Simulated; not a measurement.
# SrCl2: stiffness from strained cells

How stiff is the crystal, and how unevenly? Runs: cell and atoms relaxed (PAW); elastic constants (PAW); reference run (PAW); unstrained (PAW); in-plane strain -0.02, out-of-plane length and atoms relaxed (PAW); film at in-plane strain -0.02 (PAW); in-plane strain -0.01, out-of-plane length and atoms relaxed (PAW); film at in-plane strain -0.01 (PAW); in-plane strain -0.005, out-of-plane length and atoms relaxed (PAW); film at in-plane strain -0.005 (PAW); in-plane strain +0.005, out-of-plane length and atoms relaxed (PAW); film at in-plane strain +0.005 (PAW); in-plane strain +0.01, out-of-plane length and atoms relaxed (PAW); film at in-plane strain +0.01 (PAW); in-plane strain +0.02, out-of-plane length and atoms relaxed (PAW); film at in-plane strain +0.02 (PAW).

Program: an electronic-structure code. Level of theory: DFT r²SCAN, frozen-core PAW, scalar-relativistic unless said. These are calculated values, not measurements.

### Step 1. The structure to begin with

The structure is cubic, space group Fm-3m (No. 225). The conventional cell has a = 6.977 Å, b = 6.977 Å, c = 6.977 Å, α = 90.00°, β = 90.00°, γ = 90.00°. Sr (site symmetry m-3m) has 8 Cl at 3.02 Å as nearest neighbours. Cl (site symmetry -43m) is surrounded by 4 Sr at 3.02 Å.

Coordinates:

```
CELL_PARAMETERS angstrom
3.48835 3.48835 0.00000
-3.48835 3.48835 0.00000
0.00000 3.48835 3.48835
ATOMIC_POSITIONS crystal
Sr 0.00000 0.00000 0.00000
Cl 0.25000 0.75000 0.50000
Cl 0.75000 0.25000 0.50000
```

Cartesian axes are those of the input's lattice vectors. The structure goes back to a database entry.

### Step 2. Cell and atoms relaxed, PAW

Input file input.yaml:

```yaml
crystal:
  lattice:
    - [3.48835, 3.48835, 0.0]
    - [-3.48835, 3.48835, 0.0]
    - [0.0, 3.48835, 3.48835]
  atoms:
    - { symbol: Sr, position: [0.0, 0.0, 0.0] }
    - { symbol: Cl, position: [0.25, 0.75, 0.5] }
    - { symbol: Cl, position: [0.75, 0.25, 0.5] }
kpoints:
  mp_grid: { grid: [10, 10, 10] }
scf:
  occupations: { method: fermi_dirac, width: 0.1 }
hamiltonian:
  xc: r2scan
  pseudopotentials: { kind: paw }
relax:
  f_tol: 0.002
  max_steps: 80
  cell: {}
output:
  forces: true
  stress: true
  write_density: true
  write_potential: true
  elf: true
  volumetric_format: npy
```

On the command line:

```bash
dft run input.yaml --threads 1 --pin off --max-ram 3072MiB --backend cpu --events-out ev --progress --plain --runs-dir out
```

The log of the run, cut to the lines that bear on the results:

```text
[...]
Pseudopotentials: kind: paw
Pseudopotential: Sr, paw, valence charge 10, recommended cutoff 500 eV (meta_gga), Sr.paw
Pseudopotential: Cl, paw, valence charge 7, recommended cutoff 500 eV (meta_gga), Cl.paw
Functional definition: r2SCAN
[...]
Crystal: 3 atoms, lattice volume = 84.897 Å³
Basis set: ecut = 500 eV, 2109 PW (Γ), exchange–correlation on 144×144×144 points (64 copies of the dense FFT grid, shifted against one another)
Bands: 16, of which v1, the nominal top of the filled ones, is band 12 counted from 1 (11 counted from 0)
Symmetry: 48 space group operations
Space group: Fm-3m (ITA 225), of the structure as read, at distance tolerance 4.4e-5 Å
k-points: 47 of 1000
[...]
--- Relaxed structure (2 steps of the walk, 2 accepted, 1 SCFs on fresh bases) ---
  F+E_penalty+E_count = -5730.71592980 eV   max|allowed force component| = 3.783e-18 eV/Å   (the final SCF, on the basis selected at the relaxed cell)
  cell:  # Å, volume = 85.5634 Å³
    - [3.4974589983686664, 3.4974589983686664, 0.0]
    - [-3.4974589983686664, 3.4974589983686664, 5.09537203289559e-35]
    - [-7.643058049343387e-35, 3.4974589983686664, 3.4974589983686664]
  atoms:
    - { symbol: Sr, position: [-5.175969506680905e-35, -1.0351939013361813e-35, -3.0672411891442396e-36] }
    - { symbol: Cl, position: [0.2499999999999999, 0.7499999999999999, 0.5] }
    - { symbol: Cl, position: [0.7499999999999999, 0.2499999999999999, 0.5] }
```

Run time: 21 s. Hardware: 1 thread of Intel Xeon Platinum 8375C at 2.90GHz (Ice Lake), shared host; peak memory 0.72 GiB.

Relaxation path:

```tsv
step	energy from step 1 (eV/cell)	largest force component (eV/Å)	pressure (GPa)	volume (Å³)
1	0.0000	0.0000	0.29	84.90
2	-0.0005	0.0000	-0.01	85.56
3	-0.0006	0.0000	-0.01	85.56
```

Step 1 is the start. Step 3 repeats the geometry before on a plane-wave basis chosen anew for that cell, so the energy can jump there without any move; the table keeps such jumps.

| input's cell | before | after | change |
| --- | --- | --- | --- |
| a (Å) | 4.933 | 4.946 | +0.3 % |
| b (Å) | 4.933 | 4.946 | +0.3 % |
| c (Å) | 4.933 | 4.946 | +0.3 % |
| volume (Å³/atom) | 28.30 | 28.52 | +0.8 % |

### Step 3. Elastic constants, PAW

Input file input.yaml:

```yaml
crystal:
  lattice:
    - [3.49745899837, 3.49745899837, 0.0]
    - [-3.49745899837, 3.49745899837, 0.0]
    - [0.0, 3.49745899837, 3.49745899837]
  atoms:
    - { symbol: Sr, position: [0.0, 0.0, 0.0] }
    - { symbol: Cl, position: [0.25, 0.75, 0.5] }
    - { symbol: Cl, position: [0.75, 0.25, 0.5] }
kpoints:
  mp_grid: { grid: [6, 6, 6] }
scf:
  occupations: { method: fixed }
hamiltonian:
  xc: r2scan
  pseudopotentials: { kind: paw }
elastic:
  mode: relaxed_ion
  stencil: two_point
  amplitude: 0.005
```

On the command line:

```bash
dft run input.yaml --threads 1 --pin off --max-ram 3072MiB --backend cpu --events-out ev --progress --plain --runs-dir out
```

The log of the run:

```text
Engine: dft
[... 4 set-up lines as earlier in the session ...]
  parameter k0 = 0.174
  parameter k1 = 0.065
  parameter a1 = 4.9479
  exchange = r2scan_x(k0 = k0, k1 = k1, a1 = a1)
  correlation = r2scan_c
Crystal: 3 atoms, lattice volume = 85.563 Å³
Basis set: ecut = 500 eV, 2109 PW (Γ), exchange–correlation on 160×160×160 points (64 copies of the dense FFT grid, shifted against one another)
Bands: 16, of which v1, the nominal top of the filled ones, is band 12 counted from 1 (11 counted from 0)
[... 2 set-up lines as earlier in the session ...]
k-points: 16 of 216
Non-local potential: Sr, projectors of the file, l = 0: 3, l = 1: 2, l = 2: 2
Non-local potential: Cl, projectors of the file, l = 0: 2, l = 1: 2, l = 2: 2
PAW form: soft (Blöchl's): semilocal exchange-correlation on the pseudo side does not see the compensation charge
PAW frozen core: Sr, regenerated for the run's functional (the file was generated under x = pbe(κ = 0.804, μ = 0.2195149727645171), c = pbe(β = 0.06672455060314922))
PAW frozen core: Cl, regenerated for the run's functional (the file was generated under x = pbe(κ = 0.804, μ = 0.2195149727645171), c = pbe(β = 0.06672455060314922))
PAW one-centre angular grid: Sr, 302 points (default); XC on 160 Gauss nodes
PAW one-centre angular grid: Cl, 302 points (default); XC on 160 Gauss nodes
Initial density: superposition of atomic densities (neutral atoms: chi_scale 0, normalization atom), corrected by the library's trained network
Initial wavefunctions: pseudopotential atomic-orbital guess
Functional: x = r2scan, c = r2scan; τ floored in thin density (d = 2e-4 eV/Å³)
SCF iter   1: F=—  HF=-5730.670401 eV  |F-HF|=—  |Δ(HF+E_count)|=         —  Δρ=3.98e-3  dr2=7.88e-3  dr2_τ=7.55e-3  ethr=1.77e-3  ⟨swp⟩=6.4  Hψ=1540  notcnv=0  defer=20
preconditioner: auto → none  [insulator: Δε(μ)=5.976 eV  Ē_g=14.944 eV  n_scr=14 (ndim 8)  ℏωp=18.8 eV  f_vac=0.092  ε∞_Penn≈2.6]
SCF iter   2: F=—  HF=-5730.715700 eV  |F-HF|=—  |Δ(HF+E_count)|=   4.53e-2  Δρ=1.95e-3  dr2=1.65e-3  dr2_τ=1.58e-4  ethr=3.28e-5  ⟨swp⟩=3.0  Hψ=651  notcnv=0  defer=30
SCF iter   3: F=—  HF=-5730.715956 eV  |F-HF|=—  |Δ(HF+E_count)|=   2.57e-4  Δρ=5.25e-4  dr2=1.99e-4  dr2_τ=4.77e-5  ethr=6.87e-6  ⟨swp⟩=3.0  Hψ=490  notcnv=0  defer=30
SCF iter   4: F=—  HF=-5730.715915 eV  |F-HF|=—  |Δ(HF+E_count)|=   4.07e-5  Δρ=6.80e-5  dr2=1.64e-6  dr2_τ=6.59e-7  ethr=8.28e-7  ⟨swp⟩=2.0  Hψ=356  notcnv=0  defer=30
SCF iter   5: F=—  HF=-5730.715921 eV  |F-HF|=—  |Δ(HF+E_count)|=   5.86e-6  Δρ=1.86e-5  dr2=1.81e-7  dr2_τ=3.35e-8  ethr=6.83e-9  ⟨swp⟩=2.0  Hψ=448  notcnv=0  defer=6
SCF iter   6: F=—  HF=-5730.715921 eV  |F-HF|=—  |Δ(HF+E_count)|=   2.88e-8  Δρ=2.94e-6  dr2=9.15e-9  dr2_τ=6.04e-9  ethr=7.53e-10  ⟨swp⟩=2.0  Hψ=432  notcnv=0  defer=6
SCF iter   7: F=—  HF=-5730.715921 eV  |F-HF|=—  |Δ(HF+E_count)|=   2.20e-9  Δρ=6.71e-7  dr2=4.47e-10  dr2_τ=2.10e-11  ethr=3.81e-11  ⟨swp⟩=2.6  Hψ=472  notcnv=0  defer=6
SCF iter   8: F=—  HF=-5730.715921 eV  |F-HF|=—  |Δ(HF+E_count)|=  1.19e-10  Δρ=5.10e-8  dr2=1.19e-12  dr2_τ=1.68e-13  ethr=1.86e-12  ⟨swp⟩=2.1  Hψ=435  notcnv=0  defer=6
SCF iter   9: F=—  HF=-5730.715921 eV  |F-HF|=—  |Δ(HF+E_count)|=  1.82e-12  Δρ=1.35e-8  dr2=1.62e-13  dr2_τ=2.00e-14  ethr=1.00e-12  ⟨swp⟩=9.8  Hψ=1804  notcnv=0
SCF iter  10: F=-5730.715921 eV  HF=-5730.715921 eV  |F-HF|=9.09e-13  |Δ(HF+E_count)|=  1.82e-12  Δρ=8.16e-10  dr2=3.77e-16  dr2_τ=1.74e-16  ethr=1.00e-12  ⟨swp⟩=5.0  Hψ=909  notcnv=0
SCF 1 converged in 10 iterations: F = -5730.715921 eV  dr2 = 3.77e-16
Initial density: handed on by an earlier stage of this run
Initial wavefunctions: those handed on with the density
iter 1 solved again at ethr=1.00e-12 eV; its pass at ethr=3.10e-3 eV (dr2=4.46e-14 eV) is discarded
SCF iter   1: F=—  HF=-5730.715921 eV  |F-HF|=—  |Δ(HF+E_count)|=         —  Δρ=8.64e-10  dr2=4.14e-16  dr2_τ=1.84e-16  ethr=1.00e-12  ⟨swp⟩=2.2  Hψ=1262  notcnv=0
preconditioner: auto → none  [insulator: Δε(μ)=5.938 eV  Ē_g=14.904 eV  n_scr=14 (ndim 8)  ℏωp=18.8 eV  f_vac=0.093  ε∞_Penn≈2.6]
SCF iter   2: F=-5730.715921 eV  HF=-5730.715921 eV  |F-HF|=0.00e0  |Δ(HF+E_count)|=  5.46e-12  Δρ=3.39e-10  dr2=5.03e-17  dr2_τ=8.17e-18  ethr=1.00e-12  ⟨swp⟩=5.4  Hψ=1009  notcnv=0
SCF 2 converged in 2 iterations: F = -5730.715921 eV  dr2 = 5.03e-17
Crystal: 3 atoms, lattice volume = 85.136 Å³
Symmetry: 16 space group operations
k-points: 30 of 216
iter 1 solved again at ethr=5.38e-7 eV; its pass at ethr=3.10e-3 eV (dr2=1.29e-4 eV) is discarded
SCF iter   1: F=—  HF=-5730.714868 eV  |F-HF|=—  |Δ(HF+E_count)|=         —  Δρ=2.11e-4  dr2=7.46e-5  dr2_τ=3.11e-4  ethr=5.38e-7  ⟨swp⟩=3.0  Hψ=2920  notcnv=0  defer=59
preconditioner: auto → none  [insulator: Δε(μ)=5.934 eV  Ē_g=14.918 eV  n_scr=14 (ndim 8)  ℏωp=18.9 eV  f_vac=0.093  ε∞_Penn≈2.6]
SCF iter   2: F=—  HF=-5730.715454 eV  |F-HF|=—  |Δ(HF+E_count)|=   5.86e-4  Δρ=9.94e-5  dr2=1.12e-5  dr2_τ=1.02e-6  ethr=3.11e-7  ⟨swp⟩=2.0  Hψ=900  notcnv=0  defer=60
SCF iter   3: F=—  HF=-5730.715454 eV  |F-HF|=—  |Δ(HF+E_count)|=   9.24e-7  Δρ=2.72e-5  dr2=3.90e-7  dr2_τ=8.13e-8  ethr=4.68e-8  ⟨swp⟩=2.4  Hψ=822  notcnv=0  defer=35
SCF iter   4: F=—  HF=-5730.715449 eV  |F-HF|=—  |Δ(HF+E_count)|=   4.60e-6  Δρ=6.75e-6  dr2=2.09e-8  dr2_τ=6.28e-9  ethr=1.62e-9  ⟨swp⟩=2.0  Hψ=830  notcnv=0  defer=12
SCF iter   5: F=—  HF=-5730.715449 eV  |F-HF|=—  |Δ(HF+E_count)|=   2.26e-8  Δρ=1.47e-6  dr2=1.13e-9  dr2_τ=2.48e-10  ethr=8.71e-11  ⟨swp⟩=2.0  Hψ=787  notcnv=0  defer=12
SCF iter   6: F=—  HF=-5730.715449 eV  |F-HF|=—  |Δ(HF+E_count)|=  5.58e-10  Δρ=3.08e-7  dr2=6.56e-11  dr2_τ=1.03e-11  ethr=4.69e-12  ⟨swp⟩=2.1  Hψ=786  notcnv=0  defer=12
SCF iter   7: F=—  HF=-5730.715449 eV  |F-HF|=—  |Δ(HF+E_count)|=  5.73e-11  Δρ=5.47e-8  dr2=1.83e-12  dr2_τ=2.19e-13  ethr=2.73e-13 (applied; sched 1.00e-12)  ⟨swp⟩=2.0  Hψ=809  notcnv=0  defer=12
SCF iter   8: F=-5730.715449 eV  HF=-5730.715449 eV  |F-HF|=9.09e-13  |Δ(HF+E_count)|=  1.82e-12  Δρ=5.45e-9  dr2=4.01e-14  dr2_τ=5.28e-15  ethr=1.00e-12  ⟨swp⟩=6.0  Hψ=2195  notcnv=0
SCF 3 converged in 8 iterations: F = -5730.715449 eV  dr2 = 4.01e-14
Crystal: 3 atoms, lattice volume = 85.991 Å³
Basis set: ecut = 500 eV, 2141 PW (Γ), exchange–correlation on 160×160×160 points (64 copies of the dense FFT grid, shifted against one another)
iter 1 solved again at ethr=7.65e-11 eV; its pass at ethr=3.10e-3 eV (dr2=1.84e-8 eV) is discarded
SCF iter   1: F=—  HF=-5730.715420 eV  |F-HF|=—  |Δ(HF+E_count)|=         —  Δρ=1.28e-5  dr2=1.80e-8  dr2_τ=4.55e-8  ethr=7.65e-11  ⟨swp⟩=3.5  Hψ=2909  notcnv=0  defer=31
preconditioner: auto → none  [insulator: Δε(μ)=5.908 eV  Ē_g=14.891 eV  n_scr=14 (ndim 8)  ℏωp=18.8 eV  f_vac=0.094  ε∞_Penn≈2.6]
SCF iter   2: F=—  HF=-5730.715421 eV  |F-HF|=—  |Δ(HF+E_count)|=   8.02e-7  Δρ=6.35e-6  dr2=3.60e-9  dr2_τ=1.38e-8  ethr=7.52e-11  ⟨swp⟩=2.0  Hψ=840  notcnv=0  defer=31
SCF iter   3: F=—  HF=-5730.715420 eV  |F-HF|=—  |Δ(HF+E_count)|=   2.98e-7  Δρ=1.28e-6  dr2=3.41e-10  dr2_τ=5.58e-10  ethr=1.50e-11  ⟨swp⟩=2.0  Hψ=782  notcnv=0  defer=31
SCF iter   4: F=—  HF=-5730.715420 eV  |F-HF|=—  |Δ(HF+E_count)|=   1.14e-8  Δρ=1.96e-7  dr2=1.78e-11  dr2_τ=5.80e-12  ethr=1.42e-12  ⟨swp⟩=2.6  Hψ=822  notcnv=0  defer=31
SCF iter   5: F=—  HF=-5730.715420 eV  |F-HF|=—  |Δ(HF+E_count)|=  2.64e-11  Δρ=5.26e-8  dr2=8.32e-13  dr2_τ=7.35e-13  ethr=7.41e-14 (applied; sched 1.00e-12)  ⟨swp⟩=2.0  Hψ=814  notcnv=0  defer=31
SCF iter   6: F=-5730.715420 eV  HF=-5730.715420 eV  |F-HF|=3.64e-12  |Δ(HF+E_count)|=  1.18e-11  Δρ=1.01e-8  dr2=4.11e-14  dr2_τ=1.25e-14  ethr=1.00e-12  ⟨swp⟩=5.3  Hψ=2014  notcnv=0
SCF 4 converged in 6 iterations: F = -5730.715420 eV  dr2 = 4.11e-14
Basis set: ecut = 500 eV, 2113 PW (Γ), exchange–correlation on 160×160×160 points (64 copies of the dense FFT grid, shifted against one another)
Symmetry: 8 space group operations
k-points: 46 of 216
Initial wavefunctions: pseudopotential atomic-orbital guess (no wavefunctions were taken with the density)
iter 1 solved again at ethr=1.43e-5 eV; its pass at ethr=3.10e-3 eV (dr2=3.44e-3 eV) is discarded
SCF iter   1: F=—  HF=-5730.717072 eV  |F-HF|=—  |Δ(HF+E_count)|=         —  Δρ=1.95e-3  dr2=3.45e-3  dr2_τ=1.49e-4  ethr=1.43e-5  ⟨swp⟩=2.3  Hψ=6090  notcnv=0  defer=85
SCF iter   2: F=—  HF=-5730.715962 eV  |F-HF|=—  |Δ(HF+E_count)|=   1.11e-3  Δρ=7.88e-4  dr2=4.62e-4  dr2_τ=1.56e-5  ethr=1.43e-5  ⟨swp⟩=2.8  Hψ=1207  notcnv=0  defer=91
SCF iter   3: F=—  HF=-5730.715830 eV  |F-HF|=—  |Δ(HF+E_count)|=   1.32e-4  Δρ=1.66e-4  dr2=2.26e-5  dr2_τ=3.79e-6  ethr=1.92e-6  ⟨swp⟩=2.6  Hψ=1325  notcnv=0  defer=90
SCF iter   4: F=—  HF=-5730.715827 eV  |F-HF|=—  |Δ(HF+E_count)|=   2.82e-6  Δρ=5.43e-5  dr2=7.27e-7  dr2_τ=7.76e-8  ethr=9.43e-8  ⟨swp⟩=2.0  Hψ=1023  notcnv=0  defer=58
SCF iter   5: F=—  HF=-5730.715824 eV  |F-HF|=—  |Δ(HF+E_count)|=   3.24e-6  Δρ=3.73e-6  dr2=8.31e-9  dr2_τ=1.45e-9  ethr=3.03e-9  ⟨swp⟩=2.2  Hψ=1268  notcnv=0  defer=41
SCF iter   6: F=—  HF=-5730.715824 eV  |F-HF|=—  |Δ(HF+E_count)|=   1.25e-9  Δρ=1.04e-6  dr2=6.08e-10  dr2_τ=6.71e-11  ethr=3.46e-11  ⟨swp⟩=2.3  Hψ=1205  notcnv=0  defer=41
SCF iter   7: F=—  HF=-5730.715824 eV  |F-HF|=—  |Δ(HF+E_count)|=  9.28e-11  Δρ=2.81e-7  dr2=8.89e-11  dr2_τ=1.49e-11  ethr=2.53e-12  ⟨swp⟩=2.1  Hψ=1278  notcnv=0  defer=41
SCF iter   8: F=—  HF=-5730.715824 eV  |F-HF|=—  |Δ(HF+E_count)|=  2.91e-11  Δρ=3.36e-8  dr2=6.00e-13  dr2_τ=1.05e-13  ethr=3.70e-13 (applied; sched 1.00e-12)  ⟨swp⟩=2.0  Hψ=1080  notcnv=0  defer=41
SCF iter   9: F=-5730.715824 eV  HF=-5730.715824 eV  |F-HF|=2.73e-12  |Δ(HF+E_count)|=    0.00e0  Δρ=4.85e-9  dr2=9.31e-15  dr2_τ=1.70e-15  ethr=1.00e-12  ⟨swp⟩=5.2  Hψ=3094  notcnv=0
SCF 5 converged in 9 iterations: F = -5730.715824 eV  dr2 = 9.31e-15
relax step   1: F+E_penalty+E_count = -5730.71582418 eV  Δ(F+E_penalty+E_count) = +0.000e0 eV  max|allowed force component| = 1.246e-2 eV/Å  Δτ_max = 0.0000 Å  (9 SCF iters, accepted)
[... 11 lines left out ...]
relax step   2: F+E_penalty+E_count = -5730.71585952 eV  Δ(F+E_penalty+E_count) = -3.534e-5 eV  max|allowed force component| = 8.387e-4 eV/Å  Δτ_max = 0.0030 Å  (9 SCF iters, accepted)
[... 8 lines left out ...]
relax step   3: F+E_penalty+E_count = -5730.71585968 eV  Δ(F+E_penalty+E_count) = -1.609e-7 eV  max|allowed force component| = 1.394e-7 eV/Å  Δτ_max = 0.0002 Å  (7 SCF iters, accepted)
[... 15 lines left out ...]
relax step   1: F+E_penalty+E_count = -5730.71582418 eV  Δ(F+E_penalty+E_count) = +0.000e0 eV  max|allowed force component| = 1.246e-2 eV/Å  Δτ_max = 0.0000 Å  (9 SCF iters, accepted)
[... 11 lines left out ...]
relax step   2: F+E_penalty+E_count = -5730.71585968 eV  Δ(F+E_penalty+E_count) = -3.550e-5 eV  max|allowed force component| = 2.025e-6 eV/Å  Δτ_max = 0.0029 Å  (9 SCF iters, accepted)
iter 1 solved again at ethr=1.00e-12 eV; its pass at ethr=3.10e-3 eV (dr2=2.10e-14 eV) is discarded
SCF iter   1: F=—  HF=-5730.715860 eV  |F-HF|=—  |Δ(HF+E_count)|=         —  Δρ=3.13e-9  dr2=8.21e-15  dr2_τ=2.78e-16  ethr=1.00e-12  ⟨swp⟩=2.1  Hψ=3603  notcnv=0  defer=5
SCF iter   2: F=-5730.715860 eV  HF=-5730.715860 eV  |F-HF|=9.09e-13  |Δ(HF+E_count)|=  3.64e-12  Δρ=1.36e-9  dr2=5.43e-16  dr2_τ=1.76e-16  ethr=1.00e-12  ⟨swp⟩=5.8  Hψ=2992  notcnv=0
SCF 11 converged in 2 iterations: F = -5730.715860 eV  dr2 = 5.43e-16
SCF converged after 2 iterations
Free energy (F): -5730.715921 eV
Harris-Foulkes:  -5730.715921 eV  (|F-HF|=0.00e0)
Internal energy: -5730.715921 eV  (E = F + TS)
E sigma→0 (E₀):  -5730.715921 eV
Fermi energy:    2.651708 eV
--- Per-component energies (eV) ---
  E_band       = -164.443818
  E_kinetic    = 567.928430
  E_local      = -1184.558144  (includes V_loc(G=0)·N_el)
  E_nonlocal   = 257.761925
  E_hartree    = 326.021125
  E_xc         = -373.229153
  E_vxc        = -448.894427  (∫ρ·V_xc dr)
  E_paw        = -4048.784191  (= ΣΔE_a)
  E_vpaw       = -32.305636  (= ΣTr[D̂ρ^β])
  E_aug_tail   = 0.000071  (compensation charges beyond the density's cutoff)
  E_vtau       = 23.581713  (kinetic-family band-sum trace: ∫τ·v_τ [+ j·A + Jᵃ·Aᵃ] dr)
  E_ewald      = -1275.437134
  E_core_change = -0.418850  (= ΣΔE_core)
  E_smearing   = -0.000000  (= −TS)
  E_closure    = -0.000000  (closes the sum)
  Σ components = -5730.715921   (vs F -5730.715921, Δ=0.00e0)
--- Forces (eV/Å), atoms counted from 1 ---
  atom   1  Sr     0.00000000     0.00000000     0.00000000
  atom   2  Cl    -0.00000000    -0.00000000     0.00000000
  atom   3  Cl     0.00000000     0.00000000    -0.00000000
  max |Σ_I F_I| component: 5.78e-19 eV/Å
--- Stress (GPa, compression-positive) ---
       -0.007140       0.000000       0.000000
        0.000000      -0.007140       0.000000
       -0.000000       0.000000      -0.007140
  P = ⅓ Tr σ = -0.0071 GPa (-0.071 kbar)
--- Band table (eV; the first three rows and the last of 16) ---
  k-point 0: bands = ["-31.2057", "-12.5753", "-12.5753", "-12.5753", "-11.1997", "-10.3410", "0.5333", "0.5333", "0.5333", "2.3092", "2.3092", "2.3092", "8.5899", "9.3517", "9.3517", "12.1860"]
  k-point 1: bands = ["-31.2046", "-12.7010", "-12.5834", "-12.5834", "-10.9777", "-10.4214", "0.5728", "0.5728", "0.9790", "1.5607", "2.3238", "2.3238", "9.2451", "9.5445", "9.6127", "11.5878"]
  k-point 2: bands = ["-31.2024", "-12.8863", "-12.5996", "-12.5996", "-10.5866", "-10.5741", "0.3979", "0.6819", "0.6819", "2.0141", "2.3033", "2.3033", "8.9799", "10.3167", "10.7136", "11.2363"]
  k-point 15: bands = ["-31.2016", "-12.8220", "-12.7491", "-12.6013", "-10.5791", "-10.4814", "0.3566", "0.4935", "1.3493", "1.4670", "2.2570", "2.3349", "9.3695", "10.2398", "10.6999", "10.8360"]
--- Elastic constants: 2 strain directions × 2 members + reference (group order 48) ---
  dense FFT box of the reference and of every strained cell: 40×40×40
  strains applied: 11, 23; error gains: componentwise 1.00 (the most a stress slope's error grows in a printed constant), spectral 1.73 (1 for all six strains in a standard setting)
  C = ∂σ_k/∂η_j (tension-positive GPa; Voigt order 11 22 33 23 13 12):
        73.824     19.375     19.375      0.000      0.000     -0.000
        19.375     73.824     19.375      0.000      0.000     -0.000
        19.375     19.375     73.824      0.000      0.000     -0.000
         0.000     -0.000      0.000      9.898     -0.000     -0.000
         0.000      0.000     -0.000      0.000      9.898      0.000
         0.000     -0.000     -0.000      0.000      0.000      9.898
  reference stress σ⁰ (GPa):      0.007      0.007      0.007      0.000      0.000      0.000
  C* (energy form; C + prestress term) asymmetry max|C*_kj − C*_jk| = 3.474e-17 GPa — a small one proves nothing (zero by symmetry where the batch's group is 432, −43m or m−3m); a large one is finite-difference/SCF noise where every solve meets its electron count
  moduli (Voigt/Reuss/Hill, GPa): K = 37.52/37.52/37.52   G = 16.83/13.28/15.05   E = 39.83   ν = 0.323
  mechanically stable: yes (min eigenvalue of sym C = 9.90 GPa)
  strain η (Voigt 11):  stress-route row diagonal C_11 = 73.82 GPa, energy-path curvature d²(F+E_count+ΔE)/dδ²/Ω₀ = 73.81 GPa
         δ    σ_11 (GPa)             F (eV)   n_scf  n_hpsi   n_pw
    -5.000e-3      -0.3671       -5730.7154490       8   10485   2192   relax 0 steps, max|allowed force component| 6.07e-18 eV/Å
     5.000e-3       0.3712       -5730.7154204       6    8613   2202   relax 0 steps, max|allowed force component| 2.60e-18 eV/Å
  strain η (Voigt 23):  stress-route row diagonal C_44 = 9.90 GPa, energy-path curvature d²(F+E_count+ΔE)/dδ²/Ω₀ = 9.89 GPa
         δ    σ_23 (GPa)             F (eV)   n_scf  n_hpsi   n_pw
    -5.000e-3      -0.0495       -5730.7158597       2    7310   2200   relax 3 steps, max|allowed force component| 1.39e-7 eV/Å
     5.000e-3       0.0495       -5730.7158597       2    7265   2200   relax 2 steps, max|allowed force component| 2.03e-6 eV/Å
```

It took 58 s on 1 thread of Intel Xeon Platinum 8375C at 2.90GHz (Ice Lake), shared host; peak memory 0.72 GiB.

C in GPa (Voigt order xx, yy, zz, yz, xz, xy):

```
73.8 19.4 19.4  0.0  0.0  0.0
19.4 73.8 19.4  0.0  0.0  0.0
19.4 19.4 73.8  0.0  0.0  0.0
 0.0  0.0  0.0  9.9  0.0  0.0
 0.0  0.0  0.0  0.0  9.9  0.0
 0.0  0.0  0.0  0.0  0.0  9.9
```

(Continued in part 2 of 4.)
